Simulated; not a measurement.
# GdMgGa (P-62m): melt, quench and glass, part 4 of 4

What does a liquid and a glass of the formula of GdMgGa (P-62m) look like? Random packing, a short run at 2760 K, a quench and a relaxation.

DFT PBEsol, scalar-relativistic, plane waves, PAW.

## 16. The glass on a finer mesh

Contents of input.yaml:

```yaml
crystal:
  lattice:
    - [7.4773369712, 0.0, 0.0]
    - [0.0, 7.4773369712, 0.0]
    - [0.0, 0.0, 7.4773369712]
  atoms:
    - { symbol: Ga, position: [0.7939459391, 0.3669853791, 0.4329112021] }
    - { symbol: Ga, position: [0.3758146116, 0.9987064789, 0.6509994364] }
    - { symbol: Ga, position: [0.1754536161, 0.2672303497, 0.8980047116] }
    - { symbol: Ga, position: [0.2983474803, 0.8437265093, 0.3667481162] }
    - { symbol: Ga, position: [0.8827149199, 0.8040333092, 0.9285216228] }
    - { symbol: Ga, position: [0.3980718612, 0.5112094804, 0.9057707626] }
    - { symbol: Gd, position: [0.0693866305, 0.6115866907, 0.6459999857], spin: 7.89 }
    - { symbol: Gd, position: [-0.0091533123, 0.0868325258, 0.204917719], spin: 7.73 }
    - { symbol: Gd, position: [0.6206300999, 0.6796090087, 0.6381034311], spin: 7.74 }
    - { symbol: Gd, position: [0.6171394059, 0.6517060067, 0.2026230283], spin: 7.77 }
    - { symbol: Gd, position: [0.0673135608, 0.5769767935, 0.1996111651], spin: 7.86 }
    - { symbol: Gd, position: [0.9867749094, 0.0763974649, 0.6278645254], spin: 7.72 }
    - { symbol: Mg, position: [0.2712239352, 0.865871629, 0.9714642695] }
    - { symbol: Mg, position: [0.3697380923, 0.3467708435, 0.5435367402] }
    - { symbol: Mg, position: [0.4062389299, 0.26698642, 0.1771275932] }
    - { symbol: Mg, position: [0.7917617602, 0.3828376189, -0.0966405453] }
    - { symbol: Mg, position: [0.6271837508, 0.0418500862, 0.3999729681] }
    - { symbol: Mg, position: [0.623539605, 0.0395529997, 0.9240470085] }
basis:
  ecutwfc: 420
kpoints:
  mp_grid: { grid: [2, 2, 2] }
hamiltonian:
  xc: pbesol
scf:
  occupations: { method: gaussian, width: 0.05 }
  lower_state_search: "off"
  n_extra_bands: 126
output:
  forces: true
  stress: true
  eigenvalues: true
  populations: true
  dos: { projected: true, de: 0.05 }
  bader: true
  write_density: true
  write_potential: true
  elf: true
  volumetric_format: npy
magnetization:
  spin_polarized: true
checkpoint:
  read: start.run
  write: ck
  compress: false
  write_wavefunctions: false
  write_every: 100000
```

start.run is the folder with the converged state of an earlier run on this cell.

Command:

```console
$ dft run input.yaml --threads 8 --pin off --max-ram 14336MiB --backend cpu --events-out ev --progress --plain --runs-dir out
```

What it wrote:

```text
[... 1 line left out ...]
Warning: RAYON_NUM_THREADS=8 ignored (pool sized by the plan → 8); use --threads N
Gd: projections on atomic orbitals take those of the free atom [Kr 4d10] 4f7 5s2 5p6 5d1 6s2, of charge +0.00 (hamiltonian.pseudopotentials.projection_atoms); the dataset's partial waves leave at most 2.5e-4 of an orbital's norm unspanned inside its sphere
scf.n_extra_bands = 126 over 123 filled bands (N_el = 246.0): the run solves 249 bands
Engine: dft, aarch64-unknown-linux-gnu
Pseudopotentials: kind: paw
Pseudopotential: Ga, paw, valence charge 13, recommended cutoff 420 eV (normal), Ga.paw
Pseudopotential: Gd, paw, valence charge 18, recommended cutoff 420 eV (normal), Gd.paw
Pseudopotential: Mg, paw, valence charge 10, recommended cutoff 420 eV (normal), Mg.paw
Functional definition: PBEsol
  exchange = pbesol_x
  correlation = pbesol_c
Crystal: 18 atoms, lattice volume = 418.062 Å³
Basis set: ecut = 420 eV, 8217 PW (Γ), exchange–correlation on 100×100×100 points (8 copies of the dense FFT grid, shifted against one another)
Bands: 249, of which v1, the nominal top of the filled ones, is band 123 counted from 1 (122 counted from 0)
Symmetry: 1 space group operations
Space group: P1 (ITA 1), of the structure as read, at distance tolerance 7.5e-5 Å
Magnetic group: BNS 1.1 (UNI 1), of the structure as read, at distance tolerance 7.5e-5 Å
k-points: 8
Non-local potential: Ga, projectors of the file, l = 0: 2, l = 1: 2, l = 2: 3, l = 3: 1
Non-local potential: Gd, projectors of the file, l = 0: 3, l = 1: 2, l = 2: 2, l = 3: 3
Non-local potential: Mg, projectors of the file, l = 0: 3, l = 1: 2, l = 2: 1
PAW form: soft (Blöchl's): semilocal exchange-correlation on the pseudo side does not see the compensation charge
PAW frozen core: Ga, regenerated for the run's functional, and the local potential with it (the file was generated under x = pbe(κ = 0.804, μ = 0.2195149727645171), c = pbe(β = 0.06672455060314922))
PAW frozen core: Gd, regenerated for the run's functional, and the local potential with it (the file was generated under x = pbe(κ = 0.804, μ = 0.2195149727645171), c = pbe(β = 0.06672455060314922))
PAW frozen core: Mg, regenerated for the run's functional, and the local potential with it (the file was generated under x = pbe(κ = 0.804, μ = 0.2195149727645171), c = pbe(β = 0.06672455060314922))
PAW one-centre angular grid: Ga, 590 points (default); XC on 64 Gauss nodes
PAW one-centre angular grid: Gd, 590 points (default); XC on 64 Gauss nodes
PAW one-centre angular grid: Mg, 110 points (default); XC on 64 Gauss nodes
Initial density: read from a saved state, or passed on in memory by an earlier SCF of this step, an earlier step, the calling program or the single point that the run made first
Stability of the state it starts from, as read at its close in the collinear treatment: not read negative (Ritz values of 1 − χ₀K, real part plus size of imaginary part, from 1.0 to 1.1, by its mixing steps under no symmetry); its run was given moments
Starting moments: Σ|m| = 46.71 μB on 6 of 18 sites; this step starts from the density that it was given
Initial wavefunctions: pseudopotential atomic-orbital guess
Functional: x = pbesol(κ = 0.804, μ = 0.12345679012345678), c = pbesol(β = 0.046)
iter 1 solved again at ethr=7.87e-4 eV; its pass at ethr=3.10e-3 eV (dr2=1.94e0 eV) is discarded
SCF iter   1: F=—  HF=-89304.137352 eV  |F-HF|=—  |Δ(HF+E_count)|=         —  Δρ=1.07e-2 (↑5.76e-3 ↓1.07e-2)  dr2=1.93e0  dr2_m=1.16e-1  M=43.291 μB ∫|m|=43.807 μB  β_m=0.30  ethr=7.87e-4  ⟨swp⟩=7.0  Hψ=24430  notcnv=0  defer=1
preconditioner: auto → Kerker (q_TF=auto, 2.498 Å⁻¹)  [metal: Δε(μ)=0.006 eV  Ē_g=17.904 eV  σ=0.050 eV  W_gap=0.07  n_scr=92 (ndim 8)  ℏωp=24.8 eV  f_vac=0.000  D(μ)=15.36/eV (n_scr^D=122)]
spin=Collinear: Kerker preconditioning applied to the charge; magnetization (m = ρ↑ − ρ↓) channel mixes plain (no charge-response kernel on spin).
SCF iter   2: F=—  HF=-89304.019787 eV  |F-HF|=—  |Δ(HF+E_count)|=   1.18e-1  Δρ=4.61e-3 (↑4.61e-3 ↓3.98e-3)  dr2=7.68e-1  dr2_m=1.70e-2  M=43.744 μB ∫|m|=44.237 μB  β_m=0.33  ethr=7.86e-4  ⟨swp⟩=2.6  Hψ=6114  notcnv=0  defer=488
SCF iter   3: F=—  HF=-89303.961324 eV  |F-HF|=—  |Δ(HF+E_count)|=   5.85e-2  Δρ=3.35e-3 (↑3.35e-3 ↓3.07e-3)  dr2=5.28e-1  dr2_m=1.03e-2  M=43.665 μB ∫|m|=44.140 μB  β_m=0.46  ethr=3.12e-4  ⟨swp⟩=2.5  Hψ=5353  notcnv=0  defer=728
SCF iter   4: F=—  HF=-89303.897637 eV  |F-HF|=—  |Δ(HF+E_count)|=   6.37e-2  Δρ=2.49e-3 (↑1.07e-3 ↓2.49e-3)  dr2=9.95e-2  dr2_m=3.95e-3  M=43.820 μB ∫|m|=44.224 μB  β_m=0.42  ethr=2.14e-4  ⟨swp⟩=2.7  Hψ=4324  notcnv=0  defer=1069
SCF iter   5: F=—  HF=-89303.886977 eV  |F-HF|=—  |Δ(HF+E_count)|=   1.07e-2  Δρ=1.34e-3 (↑6.62e-4 ↓1.34e-3)  dr2=2.12e-2  dr2_m=1.88e-3  M=43.945 μB ∫|m|=44.334 μB  β_m=0.48  ethr=4.04e-5  ⟨swp⟩=2.3  Hψ=4299  notcnv=0  defer=1219
SCF iter   6: F=—  HF=-89303.886200 eV  |F-HF|=—  |Δ(HF+E_count)|=   7.78e-4  Δρ=9.86e-4 (↑3.82e-4 ↓9.86e-4)  dr2=9.13e-3  dr2_m=8.37e-4  M=44.021 μB ∫|m|=44.390 μB  β_m=0.47  ethr=8.63e-6  ⟨swp⟩=2.0  Hψ=4046  notcnv=0  defer=1413
SCF iter   7: F=—  HF=-89303.885744 eV  |F-HF|=—  |Δ(HF+E_count)|=   4.55e-4  Δρ=6.14e-4 (↑2.49e-4 ↓6.14e-4)  dr2=3.39e-3  dr2_m=3.05e-4  M=44.055 μB ∫|m|=44.416 μB  β_m=0.44  ethr=3.71e-6  ⟨swp⟩=2.0  Hψ=3329  notcnv=0  defer=1413
SCF iter   8: F=—  HF=-89303.885449 eV  |F-HF|=—  |Δ(HF+E_count)|=   2.95e-4  Δρ=1.45e-4 (↑1.12e-4 ↓1.45e-4)  dr2=2.93e-4  dr2_m=2.87e-5  M=44.075 μB ∫|m|=44.430 μB  β_m=0.57  ethr=1.38e-6  ⟨swp⟩=2.0  Hψ=3704  notcnv=0  defer=1413
SCF iter   9: F=—  HF=-89303.885521 eV  |F-HF|=—  |Δ(HF+E_count)|=   7.20e-5  Δρ=1.35e-4 (↑5.84e-5 ↓1.35e-4)  dr2=1.43e-4  dr2_m=1.54e-5  M=44.090 μB ∫|m|=44.444 μB  β_m=0.54  ethr=1.19e-7  ⟨swp⟩=2.0  Hψ=4333  notcnv=0  defer=1413
[... 5 lines left out ...]
SCF iter  15: F=—  HF=-89303.884806 eV  |F-HF|=—  |Δ(HF+E_count)|=   3.32e-8  Δρ=6.22e-6 (↑3.16e-6 ↓6.22e-6)  dr2=5.44e-7  dr2_m=2.28e-8  M=44.113 μB ∫|m|=44.466 μB  β_m=0.55  ethr=4.79e-10  ⟨swp⟩=2.0  Hψ=3639  notcnv=0  defer=1432
SCF iter  16: F=—  HF=-89303.884806 eV  |F-HF|=—  |Δ(HF+E_count)|=   6.10e-9  Δρ=5.10e-6 (↑2.23e-6 ↓5.10e-6)  dr2=3.32e-7  dr2_m=1.43e-8  M=44.114 μB ∫|m|=44.466 μB  β_m=0.48  ethr=2.21e-10  ⟨swp⟩=2.0  Hψ=4164  notcnv=0  defer=1432
iter 17 met the thresholds in force, and the SCF goes on: an eigenvalue changes by 0.74 meV, over its tolerance of 0.50 meV (output.eigenvalues, Limitations)
SCF iter  17: F=-89303.884806 eV  HF=-89303.884806 eV  |F-HF|=7.36e-8  |Δ(HF+E_count)|=   3.16e-8  Δρ=2.11e-6 (↑1.12e-6 ↓2.11e-6)  dr2=8.17e-8  dr2_m=2.36e-9  M=44.114 μB ∫|m|=44.466 μB  β_m=0.48  ethr=4.07e-11  ⟨swp⟩=14.6  Hψ=31262  notcnv=0
iter 18 met the thresholds in force, and the SCF goes on: an eigenvalue changes by 0.52 meV, over its tolerance of 0.50 meV (output.eigenvalues, Limitations)
SCF iter  18: F=-89303.884806 eV  HF=-89303.884806 eV  |F-HF|=3.32e-8  |Δ(HF+E_count)|=   4.28e-9  Δρ=1.51e-6 (↑7.05e-7 ↓1.51e-6)  dr2=3.41e-8  dr2_m=1.25e-9  M=44.113 μB ∫|m|=44.466 μB  β_m=1.00  ethr=3.32e-11  ⟨swp⟩=6.6  Hψ=16051  notcnv=0
Mixer restart at iter 18: flushing history
SCF iter  19: F=-89303.884804 eV  HF=-89303.884806 eV  |F-HF|=1.94e-6  |Δ(HF+E_count)|=   1.90e-7  Δρ=9.37e-6 (↑3.21e-6 ↓9.37e-6)  dr2=1.81e-6  dr2_m=4.62e-8  M=44.113 μB ∫|m|=44.466 μB  β_m=1.00  ethr=1.39e-11  ⟨swp⟩=2.1  Hψ=4162  notcnv=0  κ⁻¹=1.0e0(r=1)
SCF iter  20: F=-89303.884806 eV  HF=-89303.884806 eV  |F-HF|=1.65e-7  |Δ(HF+E_count)|=   1.76e-7  Δρ=1.89e-6 (↑1.03e-6 ↓1.89e-6)  dr2=1.71e-7  dr2_m=2.12e-9  M=44.113 μB ∫|m|=44.466 μB  β_m=1.00  ethr=1.39e-11  ⟨swp⟩=2.0  Hψ=4161  notcnv=0  κ⁻¹=1.9e-2(r=2)
SCF iter  21: F=-89303.884806 eV  HF=-89303.884806 eV  |F-HF|=4.05e-8  |Δ(HF+E_count)|=   1.35e-8  Δρ=1.27e-6 (↑5.08e-7 ↓1.27e-6)  dr2=4.07e-8  dr2_m=9.57e-10  M=44.113 μB ∫|m|=44.466 μB  ethr=1.39e-11  ⟨swp⟩=7.6  Hψ=15029  notcnv=0
SCF 1 converged in 21 iterations: F = -89303.884806 eV  dr2 = 4.07e-8
SCF converged after 21 iterations
an eigenvalue changed by more than its tolerance at an iteration that met the thresholds in force, so the SCF went on 2 times, its first undamped step at iteration 18: the last check found none over its tolerance
Magnetization: 44.1134 μB (145.0567 up, 100.9433 down)
Absolute magnetization: 44.4582 μB (∫|ρ↑−ρ↓|, with the PAW one-centre terms)
Spin contamination: 0.1885 ħ² per cell (⟨S²⟩ above its minimum at these occupations)
Per-site moments (μB) at R_I (Å): [(-0.02149433229820874, 1.131632877384902), (-0.006018445459941457, 1.026780352396436), (0.006132940612142386, 1.0189968696664906), (-0.015014876614915969, 1.026780352396436), (-0.020023121438369946, 1.0802514247628752), (0.002104232140999334, 1.0189968696664906), (7.031516730986781, 1.2013357949604926), (7.0460915679983405, 1.2369130220553588), (7.034258209208283, 1.1927359908485313), (7.0466226448536995, 1.2176595646002317), (7.056352873037786, 1.204366342267741), (7.007591012887093, 1.1744749854457228), (0.0025251450612387475, 1.1175668852769447), (0.0006509138674858352, 1.1237298740944524), (0.014033183956764478, 1.1170964049375935), (0.026821067157465246, 1.1808505289498101), (0.004673490465688678, 1.103776694718756), (0.014962427433894815, 1.0802514247628752)]
Free energy (F): -89303.884806 eV
Harris-Foulkes:  -89303.884806 eV  (|F-HF|=4.05e-8)
Internal energy: -89303.866469 eV  (E = F + TS)
E sigma→0 (E₀):  -89303.875637 eV
Entropy (-TS):   -0.018337 eV (-1.019 meV/atom)
Fermi energy:    10.096394 eV
--- Per-component energies (eV) ---
  E_band       = -2414.592742
  E_kinetic    = 3572.287556
  E_local      = -33561.242788  (includes V_loc(G=0)·N_el)
  E_nonlocal   = 4872.224585
  E_hartree    = 14009.695311
  E_xc         = -1977.554269
  E_vxc        = -2091.539330  (∫ρ·V_xc dr)
  E_paw        = -51445.116230  (= ΣΔE_a)
  E_vpaw       = -3225.713029  (= ΣTr[D̂ρ^β])
  E_aug_tail   = -0.000667  (compensation charges beyond the density's cutoff)
  E_ewald      = -24783.658032
  E_core_change = 9.498065  (= ΣΔE_core)
  E_smearing   = -0.018337  (= −TS)
  E_closure    = -0.000000  (closes the sum)
  Σ components = -89303.884806   (vs F -89303.884806, Δ=0.00e0)
--- Forces (eV/Å), atoms counted from 1 ---
  atom   1  Ga    -0.07839218     0.26201752     0.10386323
  atom   2  Ga    -0.20603190    -0.10653808     0.61971603
  atom   3  Ga    -0.37277712    -0.17637944    -0.12896737
  atom   4  Ga    -0.17082467     0.04996750    -0.08859373
  atom   5  Ga     0.39901666    -0.32904144     0.13025542
  atom   6  Ga     0.09432887     0.36670656    -0.20141251
  atom   7  Gd     0.50701809     0.04273578     0.18197103
  atom   8  Gd    -0.19446098    -0.17664401    -0.57981279
  atom   9  Gd    -0.16072083     0.65610964     0.25154923
  atom  10  Gd    -0.19164031     0.24205274    -0.25845501
  atom  11  Gd     0.44283138    -0.40218041    -0.25014510
  atom  12  Gd    -0.13841239    -0.37050447     0.43153698
  atom  13  Mg    -0.01645209     0.07655105    -0.18424300
  atom  14  Mg     0.15707109    -0.01085908     0.36028151
  atom  15  Mg     0.02700109    -0.17628695    -0.25492718
  atom  16  Mg     0.09753633     0.28629068    -0.01263707
  atom  17  Mg    -0.01116019    -0.15647812     0.00843667
  atom  18  Mg    -0.18393351    -0.07752033    -0.12841124
  max |Σ_I F_I| component: 5.09e-6 eV/Å
--- Stress (GPa, compression-positive) ---
        0.460173       1.179383      -0.229702
        1.179383       0.405805       0.120606
       -0.229702       0.120606       0.609525
  P = ⅓ Tr σ = 0.4918 GPa (4.918 kbar)
--- Band table (eV; the first three rows and the last of 16) ---
[... 4 lines left out ...]
--- Löwdin populations: 18 sites ---
  site symbol       q [e]    m [muB]
     0     Ga     14.0842    -0.0474
     1     Ga     14.2200    -0.0172
     2     Ga     13.9265     0.0423
     3     Ga     13.8407    -0.0220
     4     Ga     14.0857    -0.0477
     5     Ga     14.0982     0.0093
     6     Gd     17.8257     7.3387
     7     Gd     18.0531     7.3459
     8     Gd     17.9917     7.3516
     9     Gd     18.0369     7.3523
    10     Gd     17.8835     7.3881
    11     Gd     17.9394     7.3229
    12     Mg      8.6262    -0.0016
    13     Mg      8.7713    -0.0135
    14     Mg      8.8641     0.0022
    15     Mg      8.8000     0.0005
    16     Mg      8.7573    -0.0083
    17     Mg      8.8895     0.0072
  spilling = 0.005309 (of n_electrons = 246.000000)
--- Bader charges: 18 sites ---
  site symbol  charge [e]  shift [e]    m [muB]
     0     Ga     -1.8688     0.0000     0.0871
     1     Ga     -1.7272     0.0000     0.0324
     2     Ga     -1.4578     0.0000     0.1218
     3     Ga     -1.4358     0.0000     0.0405
     4     Ga     -2.0607     0.0001     0.0985
     5     Ga     -1.6987     0.0000     0.0990
     6     Gd      0.8568     0.0000     7.2491
     7     Gd      0.8763     0.0001     7.2230
     8     Gd      0.8795     0.0000     7.2350
     9     Gd      0.9043     0.0000     7.2354
    10     Gd      0.9065     0.0000     7.2797
    11     Gd      0.9344     0.0000     7.2066
    12     Mg      1.2524     0.0001     0.0085
    13     Mg      0.8709     0.0001     0.0166
    14     Mg      0.5677     0.0002     0.0344
    15     Mg      0.7867     0.0000     0.0637
    16     Mg      0.7844     0.0001     0.0215
    17     Mg      0.6292     0.0002     0.0606
  estimated error of the sums over rays = 8.5e-4 e
```

It took 82 s on 8 threads of Arm Neoverse V1, shared host; peak memory 3.6 GiB.

Result: volume 23.226 Å³/atom, pressure 0.49 GPa, a metal on this mesh, spin moments in the atoms' spheres Gd 7.03, 7.05, 7.06, 7.01 μB.

The density of states, summed over windows 1 eV wide (Fermi level at zero):

```csv
from,to,up,down,Gd 4f,Gd 5d,Ga 4p,Ga 4s
-7,-6,1.82,1.29,0.03,0.40,0.20,1.68
-6,-5,1.81,1.72,0.12,0.54,0.55,1.82
-5,-4,42.82,1.20,41.63,0.40,0.63,0.77
-4,-3,2.70,2.31,0.12,0.96,1.86,0.35
-3,-2,3.20,2.78,0.05,1.42,2.59,0.34
-2,-1,6.00,5.09,0.14,3.91,4.89,0.33
-1,0,6.21,6.38,0.58,5.76,4.32,0.22
0,1,5.30,44.10,38.81,6.07,2.07,0.21
1,2,6.40,6.40,1.66,6.94,1.67,0.27
2,3,6.75,7.01,0.35,8.36,1.63,0.48
3,4,5.06,6.32,0.15,6.08,1.59,0.49
4,5,6.75,5.35,0.08,5.05,2.04,0.72
5,6,6.79,6.67,0.05,4.75,2.14,0.68
```

The projection uses the shells of the potentials' files: it has no valence p orbitals on Mg, so such weight is missing from the shares.

Density in a lattice plane of the grid's cell (edges 7.48 and 7.48 Å, at 0.617 of the third edge), which holds Gd and Mg.

Values in e/Å³, 12 rows by 12 columns:
```
14.20 12.60  0.14  0.09  0.09  0.12  0.14  0.12  0.09  0.08  0.09  0.16
 0.50  0.45  0.08  0.07  0.08  0.10  0.13  0.13  0.13  0.11  0.09  0.11
 0.11  0.09  0.06  0.05  0.06  0.08  0.11  0.48  1.68  0.83  0.15  0.10
 0.11  0.08  0.05  0.05  0.05  0.07  0.15  2.49 11.30  5.29  0.35  0.11
 0.11  0.09  0.07  0.07  0.08  0.10  0.15  1.74  8.07  3.63  0.29  0.11
 0.23  0.22  0.10  0.11  0.14  0.15  0.14  0.25  0.59  0.36  0.13  0.12
11.52 12.00  0.16  0.13  0.16  0.17  0.14  0.13  0.12  0.11  0.12  0.16
 2.10  2.21  0.12  0.11  0.12  0.13  0.15  0.50  0.86  0.30  0.12  0.13
 0.10  0.10  0.09  0.09  0.08  0.09  0.28  4.28  9.04  1.92  0.15  0.09
 0.08  0.09  0.08  0.07  0.07  0.08  0.31  5.04 10.45  2.23  0.14  0.08
 0.09  0.10  0.09  0.08  0.08  0.08  0.14  0.67  1.23  0.37  0.09  0.08
 1.01  0.91  0.11  0.09  0.09  0.11  0.13  0.13  0.11  0.09  0.09  0.11
```
Columns run along the first of these edges and rows up along the second, over one cell in 12 and 12 even steps from the bottom left corner. Atoms in the plane (fractional): Gd at (0.68, 0.64), Gd at (0.65, 0.20), Mg at (0.04, 0.40), Mg at (0.04, 0.92).

ELF in the same plane.

Values, 12 rows by 12 columns:
```
0.36 0.37 0.07 0.54 0.39 0.46 0.61 0.50 0.31 0.29 0.40 0.06
0.17 0.17 0.13 0.38 0.33 0.44 0.49 0.24 0.11 0.11 0.24 0.16
0.42 0.33 0.26 0.21 0.26 0.30 0.14 0.34 0.69 0.53 0.11 0.35
0.57 0.48 0.25 0.18 0.24 0.21 0.09 0.78 0.51 0.82 0.25 0.29
0.49 0.39 0.28 0.27 0.36 0.36 0.10 0.72 0.77 0.81 0.20 0.32
0.08 0.09 0.18 0.41 0.44 0.52 0.34 0.18 0.45 0.28 0.18 0.26
0.39 0.37 0.07 0.48 0.43 0.51 0.54 0.21 0.08 0.16 0.50 0.08
0.35 0.34 0.13 0.49 0.44 0.43 0.17 0.36 0.53 0.24 0.29 0.14
0.22 0.23 0.47 0.43 0.37 0.19 0.20 0.82 0.70 0.72 0.12 0.37
0.57 0.62 0.54 0.39 0.32 0.14 0.24 0.83 0.60 0.76 0.10 0.32
0.28 0.34 0.58 0.50 0.41 0.30 0.12 0.45 0.64 0.30 0.12 0.39
0.30 0.28 0.18 0.59 0.48 0.49 0.44 0.20 0.11 0.14 0.36 0.11
```
Columns run along the first of these edges and rows up along the second, over one cell in 12 and 12 even steps from the bottom left corner. Atoms in the plane (fractional): Gd at (0.68, 0.64), Gd at (0.65, 0.20), Mg at (0.04, 0.40), Mg at (0.04, 0.92).

Both are smooth fields of the valence electrons: close to the nuclei they are not physical.

Spin density (up less down) in a lattice plane of the grid's cell (edges 7.48 and 7.48 Å, at 0.617 of the third edge), which holds Gd and Mg.

Values in e/Å³, 12 rows by 12 columns:
```
 0.00  0.00  0.00  0.00  0.00  0.00  0.00  0.01  0.01  0.01  0.01  0.00
 0.00  0.00  0.00  0.00  0.00  0.00  0.00  0.01  0.02  0.02  0.01  0.00
 0.00  0.00  0.00  0.00  0.00  0.00  0.01  0.06  0.39  0.14  0.02  0.00
 0.00  0.00  0.00  0.00  0.00  0.00  0.02  0.74 10.38  2.79  0.04  0.01
 0.00  0.00  0.00  0.00  0.00  0.00  0.01  0.39  5.59  1.45  0.03  0.01
 0.00  0.00  0.00  0.00  0.00  0.00  0.01  0.04  0.09  0.04  0.01  0.00
 0.00  0.00  0.00  0.00  0.00  0.00  0.01  0.03  0.04  0.02  0.01  0.00
 0.00  0.00  0.00  0.00  0.00  0.00  0.01  0.07  0.15  0.04  0.01  0.00
 0.00  0.00  0.00  0.00  0.00  0.01  0.03  1.91  7.00  0.48  0.02  0.00
 0.00  0.00  0.00  0.00  0.00  0.01  0.04  2.49  9.00  0.61  0.02  0.00
 0.00  0.00  0.00  0.00  0.00  0.01  0.02  0.10  0.25  0.05  0.01  0.00
 0.00  0.00  0.00  0.00  0.00  0.00  0.00  0.01  0.02  0.01  0.01  0.00
```
Columns run along the first of these edges and rows up along the second, over one cell in 12 and 12 even steps from the bottom left corner. Atoms in the plane (fractional): Gd at (0.68, 0.64), Gd at (0.65, 0.20), Mg at (0.04, 0.40), Mg at (0.04, 0.92).

The highest ELF values outside the cores: 0.74 beside Mg, off the lines to its neighbours, 1.6 Å from Mg; 0.74 between the atoms, 1.5 Å from Mg; 0.73 on the Mg–Mg line, 1.5 Å from Mg.

## 17. Outcome

The summary covers parts 1 to 4.

```
                                quantity                                     value
                          liquid: length                         201 steps of 3 fs
liquid: temperature, first and last step                           2607 and 2005 K
        liquid: temperature, second half          mean 2683 K, from 1713 to 4907 K
   liquid: potential energy, second half  +169 meV/atom from this run's first step
                          quench: length                         168 steps of 3 fs
quench: temperature, first and last step                            2607 and 399 K
        quench: temperature, second half           mean 1026 K, from 327 to 2125 K
   quench: potential energy, second half   -83 meV/atom from this run's first step
                      glass over crystal                             +255 meV/atom
            volume of glass over crystal                                     1.039
      gap on the mesh, glass and crystal                none (metal), none (metal)
```

Liquid: Against a set 2760 K the second half averages 2683 K with a spread of 653 K (in equilibrium 18 atoms would scatter by about 531 K, over a far longer run). Over the second half Mg atoms stand 1.3 Å (root mean square) from where they began, and the farthest move is 2.2 Å. Quench: The set-point goes from 2760 to 300 K in 504 fs, and the last tenth of the run averages 426 K. Such a rate, of order 10^16 K/s, is far beyond any furnace or quench, and the atoms lag the set-point. Over the second half Mg atoms stand 1.1 Å (root mean square) from where they began, and the farthest move is 1.8 Å. The glass lies 255 meV/atom above the crystal at +3.9 % in volume. It was relaxed at the zone centre and read on a 2×2×2 mesh, where it is no exact minimum (largest force component 0.66 eV/Å), and it is one small sample. The runs last under a picosecond at the zone centre alone, so the structures keep a memory of the random packing. No Hubbard term acts on the 4f shell of Gd, so its valence, moment and levels hold for this functional alone. The electronic state reached may lie above the lowest one, which would shift these energies. Spin–orbit coupling is left out.
